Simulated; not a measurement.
MgCdS2:

```
Cd S Mg
1.0
     3.80768    0.00000    0.00000
     0.00000    3.80768    0.00000
     0.00000    0.00000    5.38570
Cd S Mg
1 2 1
Direct
  0.00000 0.00000 0.00000
  0.50000 0.50000 0.00000
  0.00000 0.00000 0.50000
  0.50000 0.50000 0.50000
```

The cell comes from a database or a generator and needn't be the stable form of this composition.

Base run:

```yaml
Program: an electronic-structure code
Functional: LDA
Potentials_or_basis: built-in PAW
Cutoff: "420 eV (not typed: the program's choice for these potentials)"
k_mesh: 7 × 7 × 5
Occupations: fermi-dirac, width 0.05 eV
Spin: no spin polarisation
```

Its results: pressure -5.5 GPa.

Task: The run is repeated on the same cell with these changes: functional from LDA to r2SCAN; cutoff from 420 eV (not typed: the program's choice for these potentials) to 500 eV (not typed: the program's choice for these potentials). What comes out?

Result: Pressure -1.5 GPa.

Caveats: the PAW data sets come from PBE, with cores solved anew for the run's functional, which leaves a small shift of forces and pressure.

Wall-clock times with 4 atoms in the input: LDA band structure, 7.6 s; r2SCAN band structure, 11 s. They ran on 2 threads of Arm Neoverse V2. This isn't a like-for-like benchmark. The hosts were shared, so the times are rough. The program was a development build.
